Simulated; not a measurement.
**MoSe2(101) (R3m bulk, slab 10 Å thick): what a tunnelling microscope would see**

The task: relax MoSe2(101) (R3m bulk, slab 10 Å thick) and compute the vacuum tail of its states by energy, as an STM tip samples it.

Method: DFT PBE, scalar-relativistic, plane waves, PAW.

### 1 The structure to begin with

The structure is monoclinic, space group Cm (No. 8). Conventional cell: a = 13.067 Å, b = 3.292 Å, c = 30.577 Å, α = 90.00°, β = 90.00°, γ = 90.00°. Se (site symmetry m) is surrounded by 1 Mo at 2.49 Å. Mo (site symmetry m) is surrounded by 6 Se at 2.49 Å. Se (site symmetry m) is surrounded by 3 Mo at 2.49 Å. Only part of the 12 independent sites is listed.

Structure file:

```cif
data_structure
_symmetry_space_group_name_H-M 'Cm'
_symmetry_Int_Tables_number 8
_cell_length_a 13.0670
_cell_length_b 3.2920
_cell_length_c 30.5774
_cell_angle_alpha 90.000
_cell_angle_beta 90.000
_cell_angle_gamma 90.000
_cell_volume 1315.33
loop_
_atom_site_label
_atom_site_type_symbol
_atom_site_symmetry_multiplicity
_atom_site_Wyckoff_symbol
_atom_site_fract_x
_atom_site_fract_y
_atom_site_fract_z
_atom_site_occupancy
Se1 Se 2 a 0.14356 0.00000 0.32704 1
Se2 Se 2 a 0.39934 0.50000 0.34238 1
Mo1 Mo 2 a 0.04236 0.00000 0.39622 1
Se3 Se 2 a 0.17530 0.50000 0.41928 1
Se4 Se 2 a 0.43107 0.00000 0.43463 1
Mo2 Mo 2 a 0.07410 0.50000 0.48847 1
Se5 Se 2 a 0.20703 0.00000 0.51153 1
Se6 Se 2 a 0.46281 0.50000 0.52687 1
Mo3 Mo 2 a 0.10583 0.00000 0.58072 1
Se7 Se 2 a 0.23877 0.50000 0.60378 1
Se8 Se 2 a 0.49455 0.00000 0.61912 1
Mo4 Mo 2 a 0.13757 0.50000 0.67296 1
```

Slab cut from the bulk at the bulk's listed lattice constants, lower half held.

### 2 Relaxing the atoms

File input.yaml:

```yaml
crystal:
  lattice:
    - [3.29200189, 0.0, 0.0]
    - [-1.64600095, 6.53348317, 0.0]
    - [0.0, 0.0, 30.5773907712]
  atoms:
    - { symbol: Se, position: [0.14356112, 0.28712223, 0.3270390229] }
    - { symbol: Se, position: [0.89933973, 0.79867946, 0.3423825874] }
    - { symbol: Mo, position: [0.04236248, 0.08472496, 0.3962234156], spin: 1.0 }
    - { symbol: Se, position: [0.67529627, 0.35059254, 0.4192848798] }
    - { symbol: Se, position: [0.43107488, 0.86214977, 0.434628435] }
    - { symbol: Mo, position: [0.57409764, 0.14819527, 0.4884692726], spin: 1.0 }
    - { symbol: Se, position: [0.20703142, 0.41406285, 0.5115307274] }
    - { symbol: Se, position: [0.96281004, 0.92562008, 0.526874292] }
    - { symbol: Mo, position: [0.10583279, 0.21166558, 0.5807151202], spin: 1.0 }
    - { symbol: Se, position: [0.73876658, 0.47753316, 0.6037765844] }
    - { symbol: Se, position: [0.49454519, 0.98909038, 0.6191201489] }
    - { symbol: Mo, position: [0.63756794, 0.27513589, 0.6729609771], spin: 1.0 }
basis:
  ecutwfc: 420.0
  fft_grid_basis: typed
kpoints:
  mp_grid: { grid: [8, 4, 1] }
hamiltonian:
  xc: pbe
  pseudopotentials: { kind: paw }
scf:
  occupations: { method: gaussian, width: 0.05 }
output:
  forces: true
  eigenvalues: true
  populations: true
efield:
  axis: 3
  dipole_correction: true
  ramp_width: 0.04
magnetization:
  spin_polarized: true
relax:
  adjacent_minimum: "off"
  f_tol: 0.04
  max_steps: 40
  constraints: [{ sites: [0, 1, 2, 3, 4, 5] }]
```

Run with:

```sh
$ dft run input.yaml --threads 4 --pin off --max-ram 8847MiB --backend cpu --events-out ev --progress --plain --runs-dir out
```

What it wrote:

```text
Warning: crystal.symmetry: narrowed to the stabiliser of the k-point mesh — unitary ops 2 → 1; excluded 1 operation that carries a point of the 8×4×1 mesh (shift [0, 0, 0]) off the mesh (the run samples exactly the mesh kpoints.mp_grid names, as under crystal.symmetry.detect: false, and its converged state has the mesh's symmetry, not the crystal's; ε∞, the Born charges and the force constants of a linear response (`dielectric:` by the response, `phonons.method: dfpt`) are averaged over those of the crystal's operations that the state keeps within a tolerance, where `mesh_tensors`, `unaveraged_element` or `gamma_mean_max_change_ev_ang2` stands beside them; a row that `dielectric.field_direction` solves alone is averaged likewise, with nothing beside; a Γ-centred mesh of equal divisions is mapped onto itself by every operation and keeps the whole group, as does a half-shifted one under kpoints.further_shifts: images)
Warning: RAYON_NUM_THREADS=4 ignored (pool sized by the plan → 4); use --threads N
Engine: dft, aarch64-unknown-linux-gnu
Pseudopotentials: kind: paw
Pseudopotential: Se, paw, valence charge 16, recommended cutoff 420 eV (normal), Se.paw
Pseudopotential: Mo, paw, valence charge 14, recommended cutoff 420 eV (normal), Mo.paw
Functional definition: PBE
  parameter kappa = 0.804
  parameter beta = 0.06672455060314922
  exchange = pbe_x(kappa = kappa, mu = beta*pi^2/3)
  correlation = pbe_c(beta = beta)
Crystal: 12 atoms, lattice volume = 657.666 Å³
Basis set: ecut = 420 eV, 12935 PW (Γ), exchange–correlation on 48×96×432 points (8 copies of the dense FFT grid, shifted against one another)
Bands: 113, of which v1, the nominal top of the filled ones, is band 92 counted from 1 (91 counted from 0)
Symmetry: 1 space group operations
k-points: 18 of 32 (time reversal used)
Non-local potential: Se, projectors of the file, l = 0: 2, l = 1: 2, l = 2: 3, l = 3: 1
Non-local potential: Mo, projectors of the file, l = 0: 3, l = 1: 2, l = 2: 2, l = 3: 1
PAW form: soft (Blöchl's): semilocal exchange-correlation on the pseudo side does not see the compensation charge
PAW one-centre angular grid: Se, 590 points (default); XC on 64 Gauss nodes
PAW one-centre angular grid: Mo, 590 points (default); XC on 64 Gauss nodes
Initial density: superposition of atomic densities (neutral atoms: chi_scale 0, normalization atom)
Starting moments: Σ|m| = 4 μB on 4 of 12 sites
Initial wavefunctions: pseudopotential atomic-orbital guess
Functional: x = pbe(κ = 0.804, μ = 0.2195149727645171), c = pbe(β = 0.06672455060314922)
SCF iter   1: F=—  HF=-63580.713080 eV  |F-HF|=—  |Δ(HF+E_count)|=         —  Δρ=2.17e-2 (↑2.17e-2 ↓1.68e-2)  dr2=4.10e1  dr2_m=2.23e-1  M=2.056 μB ∫|m|=2.970 μB  β_m=0.62  ethr=3.10e-3  p=-0.000 e·Å  D=-2.09e-7 V/Å  ΔV_dip=0.00 eV  dr2_dipole=1.81e1  V_vac-E_F(+/−)=5.64/5.64 eV  ⟨swp⟩=8.0  Hψ=16214  notcnv=0  defer=36
Mixer restart at iter 1: flushing history
efield: sawtooth ramp at fractional position 0.9800 (placed from the atoms, in the widest stretch of the axis that holds none; the zero of the levels goes with the place), width 0.0400; the density the first Hamiltonian is built on has a dipole p = -0.000 e·Å; the dipole correction subtracts the counter field D = -2.09e-7 V/Å, which shifts the + side's vacuum level by +0.00 eV against the − side's; the planar-averaged density in the ramp window peaks in size at 9.7e-7 e/Å³
preconditioner: auto → LDOS  [metal: Δε(μ)=0.027 eV  Ē_g=8.416 eV  σ=0.050 eV  W_gap=0.28  n_scr=116 (ndim 8)  ℏωp=12.3 eV  f_vac=0.575  D(μ)=10.89/eV (n_scr^D=46)]
spin=Collinear: LDOS preconditioning applied to the charge; magnetization (m = ρ↑ − ρ↓) channel mixes plain (no charge-response kernel on spin).
SCF iter   2: F=—  HF=-63577.876145 eV  |F-HF|=—  |Δ(HF+E_count)|=    2.84e0  Δρ=1.18e-2 (↑1.18e-2 ↓9.98e-3)  dr2=1.35e1  dr2_m=5.74e-2  M=1.946 μB ∫|m|=2.794 μB  β_m=0.45  ethr=3.10e-3  p=0.081 e·Å  D=2.22e-2 V/Å  ΔV_dip=-0.68 eV  dr2_dipole=6.47e0  V_vac-E_F(+/−)=4.95/5.63 eV  ⟨swp⟩=2.8  Hψ=5968  notcnv=0  defer=483
density mixer auto → msr1: a metal under ldos (density of states about μ 1.02 of a free-electron gas's, 116 screened modes)
SCF iter   3: F=—  HF=-63577.047023 eV  |F-HF|=—  |Δ(HF+E_count)|=   8.29e-1  Δρ=3.51e-3 (↑3.51e-3 ↓3.24e-3)  dr2=3.83e-1  dr2_m=1.78e-2  M=1.921 μB ∫|m|=2.531 μB  β_m=0.53  ethr=3.10e-3  p=0.212 e·Å  D=5.83e-2 V/Å  ΔV_dip=-1.78 eV  dr2_dipole=1.62e-1  V_vac-E_F(+/−)=3.88/5.66 eV  ⟨swp⟩=2.3  Hψ=5289  notcnv=0  defer=488
SCF iter   4: F=—  HF=-63577.175008 eV  |F-HF|=—  |Δ(HF+E_count)|=   1.28e-1  Δρ=2.09e-3 (↑2.09e-3 ↓1.32e-3)  dr2=7.84e-2  dr2_m=1.30e-2  M=2.003 μB ∫|m|=2.430 μB  β_m=0.65  ethr=2.08e-4  p=0.237 e·Å  D=6.51e-2 V/Å  ΔV_dip=-1.99 eV  dr2_dipole=2.79e-2  V_vac-E_F(+/−)=3.68/5.67 eV  ⟨swp⟩=2.8  Hψ=6094  notcnv=0  defer=498
SCF iter   5: F=—  HF=-63577.515279 eV  |F-HF|=—  |Δ(HF+E_count)|=         —  Δρ=7.28e-3 (↑7.28e-3 ↓7.08e-3)  dr2=4.07e-2  dr2_m=3.05e-1  M=2.779 μB ∫|m|=3.168 μB  β_m=1.00  ethr=4.26e-5  p=0.224 e·Å  D=6.16e-2 V/Å  ΔV_dip=-1.88 eV  dr2_dipole=4.62e-3  V_vac-E_F(+/−)=3.74/5.63 eV  ⟨swp⟩=2.1  Hψ=5470  notcnv=0  defer=496  κ⁻¹=4.5e-4(r=3)
SCF iter   6: F=—  HF=-63577.360573 eV  |F-HF|=—  |Δ(HF+E_count)|=         —  Δρ=1.57e-3 (↑1.11e-3 ↓1.57e-3)  dr2=6.66e-2  dr2_m=8.62e-3  M=2.998 μB ∫|m|=3.398 μB  β_m=0.65  ethr=2.72e-5  p=0.213 e·Å  D=5.85e-2 V/Å  ΔV_dip=-1.79 eV  dr2_dipole=2.63e-2  V_vac-E_F(+/−)=3.78/5.57 eV  ⟨swp⟩=3.1  Hψ=7731  notcnv=0  defer=496
SCF iter   7: F=—  HF=-63577.371649 eV  |F-HF|=—  |Δ(HF+E_count)|=   1.11e-2  Δρ=1.48e-3 (↑6.44e-4 ↓1.48e-3)  dr2=1.59e-1  dr2_m=5.47e-3  M=3.124 μB ∫|m|=3.533 μB  β_m=0.46  ethr=2.72e-5  p=0.211 e·Å  D=5.81e-2 V/Å  ΔV_dip=-1.78 eV  dr2_dipole=7.19e-2  V_vac-E_F(+/−)=3.76/5.54 eV  ⟨swp⟩=2.3  Hψ=6010  notcnv=0  defer=485  recentre
SCF iter   8: F=—  HF=-63577.374793 eV  |F-HF|=—  |Δ(HF+E_count)|=   3.14e-3  Δρ=1.37e-3 (↑7.21e-4 ↓1.37e-3)  dr2=1.13e-1  dr2_m=5.05e-3  M=3.169 μB ∫|m|=3.571 μB  β_m=0.34  ethr=2.72e-5  p=0.212 e·Å  D=5.83e-2 V/Å  ΔV_dip=-1.78 eV  dr2_dipole=5.18e-2  V_vac-E_F(+/−)=3.76/5.55 eV  ⟨swp⟩=2.1  Hψ=5152  notcnv=0  defer=481
SCF iter   9: F=—  HF=-63577.382851 eV  |F-HF|=—  |Δ(HF+E_count)|=   8.06e-3  Δρ=6.17e-4 (↑5.77e-4 ↓6.17e-4)  dr2=2.04e-2  dr2_m=1.58e-3  M=3.281 μB ∫|m|=3.659 μB  β_m=0.60  ethr=2.72e-5  p=0.214 e·Å  D=5.90e-2 V/Å  ΔV_dip=-1.80 eV  dr2_dipole=8.63e-3  V_vac-E_F(+/−)=3.76/5.56 eV  ⟨swp⟩=2.0  Hψ=5055  notcnv=0  defer=482
SCF iter  10: F=—  HF=-63577.385710 eV  |F-HF|=—  |Δ(HF+E_count)|=   2.86e-3  Δρ=3.44e-4 (↑2.54e-4 ↓3.44e-4)  dr2=7.59e-3  dr2_m=3.84e-4  M=3.297 μB ∫|m|=3.666 μB  β_m=0.65  ethr=1.11e-5  p=0.214 e·Å  D=5.88e-2 V/Å  ΔV_dip=-1.80 eV  dr2_dipole=3.33e-3  V_vac-E_F(+/−)=3.77/5.57 eV  ⟨swp⟩=2.1  Hψ=4513  notcnv=0  defer=478
SCF iter  11: F=—  HF=-63577.386571 eV  |F-HF|=—  |Δ(HF+E_count)|=   8.60e-4  Δρ=2.31e-4 (↑2.31e-4 ↓1.64e-4)  dr2=1.36e-3  dr2_m=1.96e-4  M=3.298 μB ∫|m|=3.674 μB  β_m=0.57  ethr=4.13e-6  p=0.213 e·Å  D=5.87e-2 V/Å  ΔV_dip=-1.80 eV  dr2_dipole=6.37e-4  V_vac-E_F(+/−)=3.78/5.57 eV  ⟨swp⟩=2.0  Hψ=5702  notcnv=0  defer=479
SCF iter  12: F=—  HF=-63577.386634 eV  |F-HF|=—  |Δ(HF+E_count)|=   6.35e-5  Δρ=8.13e-5 (↑6.53e-5 ↓8.13e-5)  dr2=1.26e-3  dr2_m=1.28e-5  M=3.296 μB ∫|m|=3.668 μB  β_m=0.64  ethr=7.36e-7  p=0.215 e·Å  D=5.90e-2 V/Å  ΔV_dip=-1.80 eV  dr2_dipole=6.29e-4  V_vac-E_F(+/−)=3.77/5.58 eV  ⟨swp⟩=2.4  Hψ=5362  notcnv=0  defer=479
SCF iter  13: F=—  HF=-63577.386652 eV  |F-HF|=—  |Δ(HF+E_count)|=   1.82e-5  Δρ=6.09e-5 (↑5.13e-5 ↓6.09e-5)  dr2=1.82e-4  dr2_m=1.37e-5  M=3.291 μB ∫|m|=3.664 μB  β_m=0.62  ethr=6.84e-7  p=0.216 e·Å  D=5.93e-2 V/Å  ΔV_dip=-1.81 eV  dr2_dipole=7.08e-5  V_vac-E_F(+/−)=3.77/5.58 eV  ⟨swp⟩=1.8  Hψ=4220  notcnv=0  defer=479
SCF iter  14: F=—  HF=-63577.386628 eV  |F-HF|=—  |Δ(HF+E_count)|=   2.43e-5  Δρ=7.62e-5 (↑7.62e-5 ↓6.89e-5)  dr2=1.75e-5  dr2_m=2.96e-5  M=3.289 μB ∫|m|=3.665 μB  β_m=0.69  ethr=9.87e-8  p=0.216 e·Å  D=5.93e-2 V/Å  ΔV_dip=-1.81 eV  dr2_dipole=1.89e-6  V_vac-E_F(+/−)=3.77/5.58 eV  ⟨swp⟩=2.4  Hψ=5632  notcnv=0  defer=479
SCF iter  15: F=—  HF=-63577.386651 eV  |F-HF|=—  |Δ(HF+E_count)|=   2.32e-5  Δρ=3.18e-5 (↑3.18e-5 ↓2.81e-5)  dr2=2.27e-5  dr2_m=4.58e-6  M=3.286 μB ∫|m|=3.661 μB  β_m=0.62  ethr=9.52e-9  p=0.216 e·Å  D=5.94e-2 V/Å  ΔV_dip=-1.82 eV  dr2_dipole=1.17e-5  V_vac-E_F(+/−)=3.76/5.58 eV  ⟨swp⟩=3.0  Hψ=7767  notcnv=0  defer=479
SCF iter  16: F=-63577.386627 eV  HF=-63577.386656 eV  |F-HF|=2.89e-5  |Δ(HF+E_count)|=   4.40e-6  Δρ=1.62e-5 (↑1.62e-5 ↓8.57e-6)  dr2=2.16e-5  dr2_m=6.04e-7  M=3.286 μB ∫|m|=3.661 μB  ethr=9.52e-9  p=0.216 e·Å  D=5.94e-2 V/Å  ΔV_dip=-1.82 eV  dr2_dipole=9.20e-6  V_vac-E_F(+/−)=3.76/5.58 eV  ⟨swp⟩=13.2  Hψ=18005  notcnv=0
SCF 1 converged in 16 iterations: F = -63577.386627 eV  dr2 = 2.16e-5
relax step   1: F+E_penalty+E_count = -63577.38662665 eV  Δ(F+E_penalty+E_count) = +0.000e0 eV  max|allowed force component| = 1.753e0 eV/Å  Δτ_max = 0.0000 Å  (16 SCF iters, dr2 threshold 4.00e-5 eV, accepted)
[... 17 lines left out ...]
relax step   2: F+E_penalty+E_count = -63577.72466587 eV  Δ(F+E_penalty+E_count) = -3.380e-1 eV  max|allowed force component| = 6.292e-1 eV/Å  Δτ_max = 0.1947 Å  (8 SCF iters, dr2 threshold 1.00e-4 eV, accepted)
[... 13 lines left out ...]
relax step   3: F+E_penalty+E_count = -63577.77062890 eV  Δ(F+E_penalty+E_count) = -4.596e-2 eV  max|allowed force component| = 7.292e-2 eV/Å  Δτ_max = 0.0892 Å  (8 SCF iters, dr2 threshold 2.47e-5 eV, accepted)
[... 16 lines left out ...]
relax step   4: F+E_penalty+E_count = -63577.77366720 eV  Δ(F+E_penalty+E_count) = -3.038e-3 eV  max|allowed force component| = 4.116e-2 eV/Å  Δτ_max = 0.0494 Å  (11 SCF iters, accepted)
[... 13 lines left out ...]
relax step   5: F+E_penalty+E_count = -63577.77403111 eV  Δ(F+E_penalty+E_count) = -3.639e-4 eV  max|allowed force component| = 5.155e-3 eV/Å  Δτ_max = 0.0110 Å  (8 SCF iters, accepted)
an SCF from ferrimagnetic starting moments (0.00, 0.00, -2.00, 0.00, 0.00, 1.00, 0.00, 0.00, 2.00, 0.00, 0.00, 1.81 Bohr magnetons, atom by atom) was not made, so that it is not known whether that order lies lower: the deck asks for what bars it, or types moments that do (magnetization.spin_polarized, in the input reference, names some of the keys), or the run goes by scf.lower_state_search: light, the default, which as a rule tries one only behind a close that has lost an order of both signs, or on which an open d or half-filled 4f shell of a PAW file has lost a moment that was set nearer to Hund's than to what is left; or, under a Hubbard U, one that names an f shell that the input leaves bare beside given moments, or a larger moment for a shell of low spin that is given one. standard, with a start from the atoms, tries one behind each close (in a relaxation, ahead of its steps or at their end). To set out from that order, type those moments (crystal.atoms[].spin; where shells were raised to Hund's moment, beside crystal.symmetry.detect: false) under scf.lower_state_search: light. The bands of the close that named these starting moments, or of the one ahead of a search that led to it (under cold or Methfessel-Paxton smearing those of the Gaussian ahead of it) read a cost of -0.84 meV for the turn to them, carried on from a small turn (-0.84 by the pairs of d shells alone)
SCF converged after 8 iterations
Magnetization: 3.1073 μB (93.5537 up, 90.4463 down)
Absolute magnetization: 3.4371 μB (∫|ρ↑−ρ↓|, with the PAW one-centre terms)
Spin contamination: 0.0760 ħ² per cell (⟨S²⟩ above its minimum at these occupations)
Per-site moments (μB) at R_I (Å): [(0.03075546338629757, 1.0290929927568901), (0.07314079065107926, 1.0273677792317932), (0.2689071367622868, 1.0273677666867673), (-0.00500257569258873, 1.029092974318563), (-0.0010639420297084779, 1.0273677666867673), (0.0032758124741787517, 1.0273678576040612), (-0.0015141128581540049, 1.0451834509093842), (-0.003011965593680407, 1.0439697612958085), (0.057124633253776355, 1.0439697612958085), (-0.020920719750330642, 0.9839915716210373), (-0.02029999809709362, 0.984114207204656), (1.4378586723774218, 0.9839915716210373)]
Free energy (F): -63577.774031 eV
Harris-Foulkes:  -63577.774031 eV  (|F-HF|=3.66e-8)
Internal energy: -63577.766382 eV  (E = F + TS)
E sigma→0 (E₀):  -63577.770207 eV
Entropy (-TS):   -0.007649 eV (-0.637 meV/atom)
Fermi energy:    1.699184 eV
Dipole field:    D = 0.058023 V/Å  (p = 0.210885 e·Å, saw-weighted, corrected)
Work function:   Φ+ = 3.8059 eV   Φ− = 5.5801 eV
Levels:          The Fermi level and band energies are counted from a zero that moves with the ramp; work functions are not
--- Per-component energies (eV) ---
  E_band       = -5238.252637
  E_kinetic    = 2709.929997
  E_local      = -309334.651276  (includes V_loc(G=0)·N_el)
  E_nonlocal   = -4185.612036
  E_hartree    = 153048.094476
  E_xc         = -1563.751029
  E_vxc        = -1696.143690  (∫ρ·V_xc dr)
  E_paw        = -28099.387045  (= ΣΔE_a)
  E_vpaw       = 1169.408094  (= ΣTr[D̂ρ^β])
  E_aug_tail   = -0.004542  (compensation charges beyond the density's cutoff)
  E_efield     = 0.006118  (sawtooth field / dipole correction)
  E_vefield    = 2.592741  (∫n·V_field dr)
  E_ewald      = 123847.608955
  E_smearing   = -0.007649  (= −TS)
  E_closure    = -0.000000  (closes the sum)
  Σ components = -63577.774031   (vs F -63577.774031, Δ=0.00e0)
--- Forces (eV/Å), atoms counted from 1 ---
  atom   1  Se    -0.01830317    -0.45013336    -0.27044844
  atom   2  Se     0.01429025     0.15506344    -0.76519900
  atom   3  Mo     0.01260396     0.31473698     0.39722223
  atom   4  Se    -0.00040760     0.89069014    -0.32593144
  atom   5  Se    -0.00597412    -1.01830040     0.04164629
  atom   6  Mo    -0.00218674     0.10684902     0.92163113
  atom   7  Se    -0.00005491     0.00112248    -0.00362442
  atom   8  Se    -0.00004824    -0.00257260    -0.00230847
  atom   9  Mo     0.00030866     0.00131043     0.00062968
  atom  10  Se    -0.00011754     0.00132561     0.00045696
  atom  11  Se    -0.00012786    -0.00149452     0.00089750
  atom  12  Mo     0.00001710     0.00144405     0.00515537
  max |Σ_I F_I| component: 1.27e-4 eV/Å
--- Band table (eV; the first three rows and the last of 36) ---
  k-point 0 ↑: bands = ["-59.8664", "-59.7815", "-59.6362", "-59.5935", "-46.4959", "-46.4954", "-46.4929", "-46.4925", "-46.4715", "-46.4664", "-46.4650", "-46.4611", "-46.4547", "-46.4504", "-46.3134", "-46.3122", "-46.2953", "-46.2942", "-46.2877", "-46.2809", "-46.2696", "-46.2661", "-46.2574", "-46.2535", "-46.2516", "-46.2451", "-46.2442", "-46.2424", "-46.2178", "-46.2169", "-46.2067", "-46.2060", "-46.2011", "-46.1893", "-45.9223", "-45.9174", "-45.9138", "-45.9074", "-45.8581", "-45.8557", "-45.8320", "-45.8265", "-45.8142", "-45.8130", "-34.1554", "-34.1217", "-33.9499", "-33.8957", "-33.8744", "-33.8457", "-33.7900", "-33.7307", "-33.7298", "-33.7107", "-33.6106", "-33.6052", "-13.1201", "-12.6535", "-11.9282", "-11.8681", "-11.6864", "-11.3364", "-11.0820", "-10.5512", "-4.7159", "-4.4085", "-4.1607", "-3.5261", "-3.2092", "-2.8827", "-2.3657", "-2.1292", "-1.8389", "-1.5546", "-1.3139", "-1.1060", "-0.9343", "-0.9082", "-0.7074", "-0.5742", "-0.5732", "-0.4378", "-0.4297", "-0.0689", "-0.0210", "0.2126", "0.3005", "0.4127", "0.6689", "1.0927", "1.3346", "1.5055", "1.8210", "1.8278", "2.3359", "2.3636", "2.8700", "3.1286", "3.2566", "3.3403", "3.7442", "3.9070", "4.0671", "4.1275", "4.3533", "4.4763", "4.5501", "4.9556", "4.9936", "5.2713", "6.2282", "6.4725", "6.7756"]
[... 3 lines left out ...]
--- Relaxed structure (5 steps of the walk, 5 accepted, 0 SCFs on fresh bases) ---
  F+E_penalty+E_count = -63577.77403111 eV   max|allowed force component| = 5.155e-3 eV/Å
  atoms:
    - { symbol: Se, position: [0.1435611149999999, 0.28712223, 0.3270390228999999] }
    - { symbol: Se, position: [0.8993397299999999, 0.7986794599999999, 0.3423825873999999] }
    - { symbol: Mo, position: [0.04236247999999997, 0.08472495999999999, 0.3962234155999999] }
    - { symbol: Se, position: [0.6752962699999998, 0.3505925399999999, 0.41928487979999995] }
    - { symbol: Se, position: [0.43107488499999985, 0.8621497699999998, 0.43462843499999987] }
    - { symbol: Mo, position: [0.5740976349999998, 0.14819526999999996, 0.4884692725999999] }
    - { symbol: Se, position: [0.21134298742759805, 0.42265929994659696, 0.5117866608180635] }
    - { symbol: Se, position: [0.9581289713789607, 0.916149345475966, 0.5276082513666909] }
    - { symbol: Mo, position: [0.1055652291386159, 0.21116960982958397, 0.5812449959121547] }
    - { symbol: Se, position: [0.7461570913447436, 0.4923230461073559, 0.6062039255645609] }
    - { symbol: Se, position: [0.4875001120422286, 0.9750058701525403, 0.6227038473229907] }
    - { symbol: Mo, position: [0.6356577658196949, 0.27131470130744834, 0.6683008072746437] }
--- Löwdin populations: 12 sites ---
  site symbol       q [e]    m [muB]
     0     Se     16.0552     0.0583
     1     Se     16.0693     0.1387
     2     Mo     13.6909     0.3729
     3     Se     15.9697    -0.0080
     4     Se     15.9892    -0.0010
     5     Mo     13.7869     0.0024
     6     Se     16.0438    -0.0026
     7     Se     16.0512    -0.0039
     8     Mo     13.7892     0.0886
     9     Se     16.0167    -0.0260
    10     Se     16.0328    -0.0260
    11     Mo     13.8139     2.4449
  spilling = 0.003756 (of n_electrons = 184.000000)
```

Run time: 9.7 min. Hardware: 4 threads of Arm Neoverse V2, shared host; peak memory 2.9 GiB.

Step by step:

| step | energy from step 1 (eV/cell) | largest force component (eV/Å) |
| --- | --- | --- |
| 1 | 0.0000 | 1.7526 |
| 2 | -0.3380 | 0.6292 |
| 3 | -0.3840 | 0.0729 |
| 4 | -0.3870 | 0.0412 |
| 5 | -0.3874 | 0.0052 |

Step 1 is the start.

A dipole layer in the vacuum cancels the field that periodic copies would set up if the slab's two faces differ.

Atoms 1, 2, 3, 4, 5, 6, counted from 1, stay fixed.

This gives work function 3.81 eV (top face), 5.58 eV (bottom face); dipole along +c 0.211 e·Å per cell.

(Continued in part 2 of 2.)
